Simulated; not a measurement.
**As on a N site in TaN**

What does an As on a N site cost in TaN, and how do its neighbours move? It is set in a cell of 8 host atoms.

Computed with an electronic-structure code (DFT PBE, scalar-relativistic, plane waves, PAW, unless a step's input says otherwise).

3 further runs of the same task are left out: 3 set aside as unsound or not needed.

## 1. The system as given

Symmetry: Fm-3m, No. 225, cubic system. Conventional cell: a = 4.417 Å, b = 4.417 Å, c = 4.417 Å, α = 90.00°, β = 90.00°, γ = 90.00°. Around Ta (site symmetry m-3m) lie 6 N at 2.21 Å. N (site symmetry m-3m) has 6 Ta at 2.21 Å as nearest neighbours.

As a file:

```cif
data_structure
_symmetry_space_group_name_H-M 'Fm-3m'
_symmetry_Int_Tables_number 225
_cell_length_a 4.4173
_cell_length_b 4.4173
_cell_length_c 4.4173
_cell_angle_alpha 90.000
_cell_angle_beta 90.000
_cell_angle_gamma 90.000
_cell_volume 86.19
loop_
_atom_site_label
_atom_site_type_symbol
_atom_site_symmetry_multiplicity
_atom_site_Wyckoff_symbol
_atom_site_fract_x
_atom_site_fract_y
_atom_site_fract_z
_atom_site_occupancy
Ta1 Ta 4 b 0.50000 0.00000 0.00000 1
N1 N 4 a 0.00000 0.00000 0.00000 1
```

This cell was relaxed beforehand with the same method: volume 10.77 Å³/atom, gap on the mesh none (metal).

## 2. Reference: the perfect crystal in the supercell

Contents of input.yaml:

```yaml
crystal:
  lattice:
    - [0.0, -4.4172695543, 0.0]
    - [0.0, 0.0, -4.4172695543]
    - [4.4172695543, 0.0, 0.0]
  atoms:
    - { symbol: Ta, position: [0.0, 0.0, 0.5] }
    - { symbol: Ta, position: [0.5, 0.0, 0.0] }
    - { symbol: Ta, position: [0.0, 0.5, 0.0] }
    - { symbol: Ta, position: [0.5, 0.5, 0.5] }
    - { symbol: "N", position: [0.0, 0.0, 0.0] }
    - { symbol: "N", position: [0.5, 0.0, 0.5] }
    - { symbol: "N", position: [0.0, 0.5, 0.5] }
    - { symbol: "N", position: [0.5, 0.5, 0.0] }
basis:
  ecutwfc: 420
  xc_grid: 2
kpoints:
  mp_grid: { grid: [6, 6, 6], shift: [0.5, 0.5, 0.5] }
hamiltonian:
  xc: pbe
scf:
  occupations: { method: gaussian, width: 0.1 }
output:
  forces: true
  stress: true
  eigenvalues: true
```

Launch:

```
$ dft run input.yaml --threads 4 --pin off --max-ram 10240MiB --backend cpu --events-out ev --progress --plain --runs-dir out
```

Output:

```text
Warning: RAYON_NUM_THREADS=4 ignored (pool sized by the plan → 4); use --threads N
Engine: dft, x86_64-unknown-linux-gnu
Pseudopotentials: kind: paw
Pseudopotential: Ta, paw, valence charge 13, recommended cutoff 420 eV (normal), Ta.paw
Pseudopotential: N, paw, valence charge 5, recommended cutoff 420 eV (normal), N.paw
Functional definition: PBE
  parameter kappa = 0.804
  parameter beta = 0.06672455060314922
  exchange = pbe_x(kappa = kappa, mu = beta*pi^2/3)
  correlation = pbe_c(beta = beta)
Crystal: 8 atoms, lattice volume = 86.191 Å³
Basis set: ecut = 420 eV, 1743 PW (Γ), exchange–correlation on 60×60×60 points (8 copies of the dense FFT grid, shifted against one another)
Bands: 44, of which v1, the nominal top of the filled ones, is band 36 counted from 1 (35 counted from 0)
Symmetry: 192 space group operations
Space group: Fm-3m (ITA 225), of the structure as read, at distance tolerance 4.4e-5 Å
k-points: 10 of 216
Non-local potential: Ta, projectors of the file, l = 0: 3, l = 1: 2, l = 2: 2, l = 3: 1
Non-local potential: N, projectors of the file, l = 0: 2, l = 1: 2, l = 2: 1
PAW form: soft (Blöchl's): semilocal exchange-correlation on the pseudo side does not see the compensation charge
PAW one-centre angular grid: Ta, 590 points (default); XC on 64 Gauss nodes
PAW one-centre angular grid: N, 110 points (default); XC on 64 Gauss nodes
Initial density: superposition of atomic densities (neutral atoms: chi_scale 0, normalization atom), corrected by the library's trained network
Initial wavefunctions: pseudopotential atomic-orbital guess
Functional: x = pbe(κ = 0.804, μ = 0.2195149727645171), c = pbe(β = 0.06672455060314922)
SCF iter   1: F=—  HF=-41271.760308 eV  |F-HF|=—  |Δ(HF+E_count)|=         —  Δρ=2.08e-3  dr2=2.63e-3  ethr=1.77e-3  ⟨swp⟩=5.4  Hψ=1679  notcnv=0
preconditioner: auto → Kerker (q_TF=auto, 2.648 Å⁻¹)  [metal: Δε(μ)=0.088 eV  Ē_g=9.521 eV  σ=0.100 eV  W_gap=0.46  n_scr=26 (ndim 8)  ℏωp=25.3 eV  f_vac=0.000  D(μ)=4.82/eV (n_scr^D=56)]
SCF iter   2: F=—  HF=-41271.759847 eV  |F-HF|=—  |Δ(HF+E_count)|=   4.61e-4  Δρ=1.01e-3  dr2=2.58e-4  ethr=3.65e-6  ⟨swp⟩=2.0  Hψ=875  notcnv=0
SCF iter   3: F=—  HF=-41271.760235 eV  |F-HF|=—  |Δ(HF+E_count)|=   3.88e-4  Δρ=5.23e-4  dr2=8.73e-5  ethr=3.58e-7  ⟨swp⟩=1.0  Hψ=414  notcnv=0
SCF iter   4: F=—  HF=-41271.761566 eV  |F-HF|=—  |Δ(HF+E_count)|=   1.33e-3  Δρ=5.84e-5  dr2=1.71e-6  ethr=1.21e-7  ⟨swp⟩=2.0  Hψ=615  notcnv=0
iter 5 did not close the SCF: its close was put off for the readings that it lacked (scf_convergence_deferred on its scf_iter line)
SCF iter   5: F=-41271.761567 eV  HF=-41271.761567 eV  |F-HF|=1.46e-8  |Δ(HF+E_count)|=   9.90e-7  Δρ=9.17e-6  dr2=3.23e-8  ethr=2.38e-9  ⟨swp⟩=2.9  Hψ=744  notcnv=0
SCF iter   6: F=-41271.761567 eV  HF=-41271.761567 eV  |F-HF|=2.28e-9  |Δ(HF+E_count)|=   2.21e-8  Δρ=2.66e-6  dr2=1.83e-9  ethr=4.48e-11  ⟨swp⟩=6.5  Hψ=1682  notcnv=0
SCF 1 converged in 6 iterations: F = -41271.761567 eV  dr2 = 1.83e-9
SCF converged after 6 iterations
Free energy (F): -41271.761567 eV
Harris-Foulkes:  -41271.761567 eV  (|F-HF|=2.28e-9)
Internal energy: -41271.737142 eV  (E = F + TS)
E sigma→0 (E₀):  -41271.749354 eV
Entropy (-TS):   -0.024425 eV (-3.053 meV/atom)
Fermi energy:    21.282505 eV
--- Per-component energies (eV) ---
  E_band       = -196.843822
  E_kinetic    = 2001.476066
  E_local      = -2368.716617  (includes V_loc(G=0)·N_el)
  E_nonlocal   = 239.300674
  E_hartree    = 795.561687
  E_xc         = -1119.809559
  E_vxc        = -1129.670316  (∫ρ·V_xc dr)
  E_paw        = -34096.897068  (= ΣΔE_a)
  E_vpaw       = -530.358109  (= ΣTr[D̂ρ^β])
  E_aug_tail   = 0.000623  (compensation charges beyond the density's cutoff)
  E_ewald      = -6722.652947
  E_smearing   = -0.024425  (= −TS)
  E_closure    = 0.000000  (closes the sum)
  Σ components = -41271.761567   (vs F -41271.761567, Δ=0.00e0)
--- Forces (eV/Å), atoms counted from 1 ---
  atom   1  Ta     0.00000000    -0.00000000    -0.00000000
  atom   2  Ta     0.00000000     0.00000000    -0.00000000
  atom   3  Ta     0.00000000    -0.00000000    -0.00000000
  atom   4  Ta     0.00000000     0.00000000    -0.00000000
  atom   5  N      0.00000000     0.00000000    -0.00000000
  atom   6  N      0.00000000     0.00000000    -0.00000000
  atom   7  N      0.00000000    -0.00000000     0.00000000
  atom   8  N      0.00000000    -0.00000000    -0.00000000
  max |Σ_I F_I| component: 7.68e-29 eV/Å
--- Stress (GPa, compression-positive) ---
       -0.261131       0.000000      -0.000000
        0.000000      -0.261131       0.000000
       -0.000000      -0.000000      -0.261131
  P = ⅓ Tr σ = -0.2611 GPa (-2.611 kbar)
--- Band table (eV; the first three rows and the last of 10) ---
  k-point 0: bands = ["-48.0814", "-48.0158", "-48.0158", "-48.0158", "-15.0091", "-15.0091", "-15.0091", "-14.6292", "-14.6292", "-14.6292", "-14.5967", "-14.5967", "-14.5967", "-14.3967", "-14.3435", "-14.3435", "2.8169", "3.9794", "3.9794", "3.9794", "14.5979", "14.5979", "14.5979", "15.5606", "15.5606", "15.5606", "16.5056", "16.5056", "16.5056", "16.7853", "17.0596", "17.0596", "17.2500", "17.2500", "17.2500", "19.5955", "19.5955", "19.6660", "22.1255", "22.1255", "23.2893", "23.8694", "23.8694", "23.8694"]
  k-point 1: bands = ["-48.0726", "-48.0246", "-48.0158", "-48.0158", "-14.9636", "-14.9636", "-14.9457", "-14.6915", "-14.6915", "-14.5921", "-14.5921", "-14.5853", "-14.5631", "-14.5094", "-14.3777", "-14.3654", "3.2036", "4.1037", "4.2441", "4.2441", "13.7797", "14.3982", "14.3982", "14.8470", "14.8470", "15.1352", "15.4912", "15.4912", "15.6884", "16.3774", "16.4481", "16.6206", "17.3424", "18.5625", "18.5625", "19.0685", "20.6725", "20.6745", "22.3698", "23.1059", "23.5477", "23.7813", "23.7813", "24.4718"]
  k-point 2: bands = ["-48.0574", "-48.0399", "-48.0157", "-48.0157", "-14.8891", "-14.8891", "-14.8251", "-14.7722", "-14.7722", "-14.6673", "-14.5980", "-14.5980", "-14.5111", "-14.5047", "-14.4368", "-14.4292", "3.7552", "4.1077", "4.5379", "4.5379", "13.2162", "13.6691", "13.8030", "13.8030", "14.6258", "14.6258", "14.8238", "14.8238", "15.8401", "16.0546", "16.2619", "16.3167", "17.6765", "18.3123", "20.3185", "20.3185", "22.0235", "22.1735", "22.1735", "22.1755", "22.8842", "22.9792", "23.6167", "23.7168"]
  k-point 9: bands = ["-48.0356", "-48.0309", "-48.0309", "-48.0309", "-15.1276", "-15.1276", "-15.1276", "-15.1021", "-14.4497", "-14.4497", "-14.4497", "-14.4299", "-14.4299", "-14.4299", "-14.4116", "-14.4116", "5.3112", "5.4415", "5.4415", "5.4415", "11.3760", "11.3760", "11.3760", "11.5079", "13.9812", "13.9812", "13.9812", "14.0519", "14.0519", "14.0524", "14.0524", "14.0524", "22.3498", "22.3498", "22.3498", "22.5412", "22.8930", "22.8930", "23.3534", "23.3534", "23.3534", "23.3832", "23.3832", "23.3832"]
```

Wall time 0.91 s (4 threads of Oxide Virtual Turin-like (Zen 5), shared host); peak memory 0.44 GiB.

## 3. Changing settings: same input

Changes to input.yaml since step 2:

```diff
@@ -25,3 +25,3 @@
   forces: true
+  eigenvalues: true
   stress: true
-  eigenvalues: true
```

Launch:

```
$ dft run input.yaml --threads 4 --pin off --max-ram 10240MiB --backend cpu --events-out ev --progress --plain --runs-dir out
```

Output:

```text
Warning: RAYON_NUM_THREADS=4 ignored (pool sized by the plan → 4); use --threads N
[... 9 set-up lines as earlier in the session ...]
Crystal: 8 atoms, lattice volume = 86.191 Å³
Basis set: ecut = 420 eV, 1743 PW (Γ), exchange–correlation on 60×60×60 points (8 copies of the dense FFT grid, shifted against one another)
Bands: 44, of which v1, the nominal top of the filled ones, is band 36 counted from 1 (35 counted from 0)
[... 2 set-up lines as earlier in the session ...]
k-points: 10 of 216
[... 8 set-up lines as earlier in the session ...]
SCF iter   1: F=—  HF=-41271.760308 eV  |F-HF|=—  |Δ(HF+E_count)|=         —  Δρ=2.08e-3  dr2=2.63e-3  ethr=1.77e-3  ⟨swp⟩=5.4  Hψ=1679  notcnv=0
preconditioner: auto → Kerker (q_TF=auto, 2.648 Å⁻¹)  [metal: Δε(μ)=0.088 eV  Ē_g=9.521 eV  σ=0.100 eV  W_gap=0.46  n_scr=26 (ndim 8)  ℏωp=25.3 eV  f_vac=0.000  D(μ)=4.82/eV (n_scr^D=56)]
SCF iter   2: F=—  HF=-41271.759847 eV  |F-HF|=—  |Δ(HF+E_count)|=   4.61e-4  Δρ=1.01e-3  dr2=2.58e-4  ethr=3.65e-6  ⟨swp⟩=2.0  Hψ=875  notcnv=0
SCF iter   3: F=—  HF=-41271.760235 eV  |F-HF|=—  |Δ(HF+E_count)|=   3.88e-4  Δρ=5.23e-4  dr2=8.73e-5  ethr=3.58e-7  ⟨swp⟩=1.0  Hψ=414  notcnv=0
SCF iter   4: F=—  HF=-41271.761566 eV  |F-HF|=—  |Δ(HF+E_count)|=   1.33e-3  Δρ=5.84e-5  dr2=1.71e-6  ethr=1.21e-7  ⟨swp⟩=2.0  Hψ=615  notcnv=0
iter 5 did not close the SCF: its close was put off for the readings that it lacked (scf_convergence_deferred on its scf_iter line)
SCF iter   5: F=-41271.761567 eV  HF=-41271.761567 eV  |F-HF|=1.46e-8  |Δ(HF+E_count)|=   9.90e-7  Δρ=9.17e-6  dr2=3.23e-8  ethr=2.38e-9  ⟨swp⟩=2.9  Hψ=744  notcnv=0
SCF iter   6: F=-41271.761567 eV  HF=-41271.761567 eV  |F-HF|=2.28e-9  |Δ(HF+E_count)|=   2.21e-8  Δρ=2.66e-6  dr2=1.83e-9  ethr=4.48e-11  ⟨swp⟩=6.5  Hψ=1682  notcnv=0
SCF 1 converged in 6 iterations: F = -41271.761567 eV  dr2 = 1.83e-9
SCF converged after 6 iterations
Free energy (F): -41271.761567 eV
Harris-Foulkes:  -41271.761567 eV  (|F-HF|=2.28e-9)
Internal energy: -41271.737142 eV  (E = F + TS)
E sigma→0 (E₀):  -41271.749354 eV
Entropy (-TS):   -0.024425 eV (-3.053 meV/atom)
Fermi energy:    21.282505 eV
--- Per-component energies (eV) ---
  E_band       = -196.843822
  E_kinetic    = 2001.476066
  E_local      = -2368.716617  (includes V_loc(G=0)·N_el)
  E_nonlocal   = 239.300674
  E_hartree    = 795.561687
  E_xc         = -1119.809559
  E_vxc        = -1129.670316  (∫ρ·V_xc dr)
  E_paw        = -34096.897068  (= ΣΔE_a)
  E_vpaw       = -530.358109  (= ΣTr[D̂ρ^β])
  E_aug_tail   = 0.000623  (compensation charges beyond the density's cutoff)
  E_ewald      = -6722.652947
  E_smearing   = -0.024425  (= −TS)
  E_closure    = 0.000000  (closes the sum)
  Σ components = -41271.761567   (vs F -41271.761567, Δ=0.00e0)
--- Forces (eV/Å), atoms counted from 1 ---
  atom   1  Ta     0.00000000    -0.00000000    -0.00000000
  atom   2  Ta     0.00000000     0.00000000    -0.00000000
  atom   3  Ta     0.00000000    -0.00000000    -0.00000000
  atom   4  Ta     0.00000000     0.00000000    -0.00000000
  atom   5  N      0.00000000     0.00000000    -0.00000000
  atom   6  N      0.00000000     0.00000000    -0.00000000
  atom   7  N      0.00000000    -0.00000000     0.00000000
  atom   8  N      0.00000000    -0.00000000    -0.00000000
  max |Σ_I F_I| component: 7.68e-29 eV/Å
--- Stress (GPa, compression-positive) ---
       -0.261131       0.000000      -0.000000
        0.000000      -0.261131       0.000000
       -0.000000      -0.000000      -0.261131
  P = ⅓ Tr σ = -0.2611 GPa (-2.611 kbar)
--- Band table (eV; the first three rows and the last of 10) ---
  k-point 0: bands = ["-48.0814", "-48.0158", "-48.0158", "-48.0158", "-15.0091", "-15.0091", "-15.0091", "-14.6292", "-14.6292", "-14.6292", "-14.5967", "-14.5967", "-14.5967", "-14.3967", "-14.3435", "-14.3435", "2.8169", "3.9794", "3.9794", "3.9794", "14.5979", "14.5979", "14.5979", "15.5606", "15.5606", "15.5606", "16.5056", "16.5056", "16.5056", "16.7853", "17.0596", "17.0596", "17.2500", "17.2500", "17.2500", "19.5955", "19.5955", "19.6660", "22.1255", "22.1255", "23.2893", "23.8694", "23.8694", "23.8694"]
  k-point 1: bands = ["-48.0726", "-48.0246", "-48.0158", "-48.0158", "-14.9636", "-14.9636", "-14.9457", "-14.6915", "-14.6915", "-14.5921", "-14.5921", "-14.5853", "-14.5631", "-14.5094", "-14.3777", "-14.3654", "3.2036", "4.1037", "4.2441", "4.2441", "13.7797", "14.3982", "14.3982", "14.8470", "14.8470", "15.1352", "15.4912", "15.4912", "15.6884", "16.3774", "16.4481", "16.6206", "17.3424", "18.5625", "18.5625", "19.0685", "20.6725", "20.6745", "22.3698", "23.1059", "23.5477", "23.7813", "23.7813", "24.4718"]
  k-point 2: bands = ["-48.0574", "-48.0399", "-48.0157", "-48.0157", "-14.8891", "-14.8891", "-14.8251", "-14.7722", "-14.7722", "-14.6673", "-14.5980", "-14.5980", "-14.5111", "-14.5047", "-14.4368", "-14.4292", "3.7552", "4.1077", "4.5379", "4.5379", "13.2162", "13.6691", "13.8030", "13.8030", "14.6258", "14.6258", "14.8238", "14.8238", "15.8401", "16.0546", "16.2619", "16.3167", "17.6765", "18.3123", "20.3185", "20.3185", "22.0235", "22.1735", "22.1735", "22.1755", "22.8842", "22.9792", "23.6167", "23.7168"]
  k-point 9: bands = ["-48.0356", "-48.0309", "-48.0309", "-48.0309", "-15.1276", "-15.1276", "-15.1276", "-15.1021", "-14.4497", "-14.4497", "-14.4497", "-14.4299", "-14.4299", "-14.4299", "-14.4116", "-14.4116", "5.3112", "5.4415", "5.4415", "5.4415", "11.3760", "11.3760", "11.3760", "11.5079", "13.9812", "13.9812", "13.9812", "14.0519", "14.0519", "14.0524", "14.0524", "14.0524", "22.3498", "22.3498", "22.3498", "22.5412", "22.8930", "22.8930", "23.3534", "23.3534", "23.3534", "23.3832", "23.3832", "23.3832"]
```

Wall time 0.86 s (4 threads of Oxide Virtual Turin-like (Zen 5), shared host); peak memory 0.44 GiB.

| run | ending | energy change | pressure (GPa) | gap (eV) | force (eV/Å) | cycles | time |
| --- | --- | --- | --- | --- | --- | --- | --- |
| step 2 | converged | 0 | -0.3 | 0.00 | 0.00 | 6 | 0.91 s |
| variant | converged | 0.0 meV/atom | -0.3 | 0.00 | 0.00 | 6 | 0.86 s |

Energy and cycle count are those of the reference, so the change (incidental keys) left the result and the number of cycles as they were.

The supercell's rows, in vectors of the relaxed cell: -1 1 -1; -1 -1 1; -1 1 1.

## 4. The defect cell

The atom at (0.000, 0.000, 0.000) of the supercell is replaced. The other atoms start on their ideal sites. 

[end of part 1 of 2]
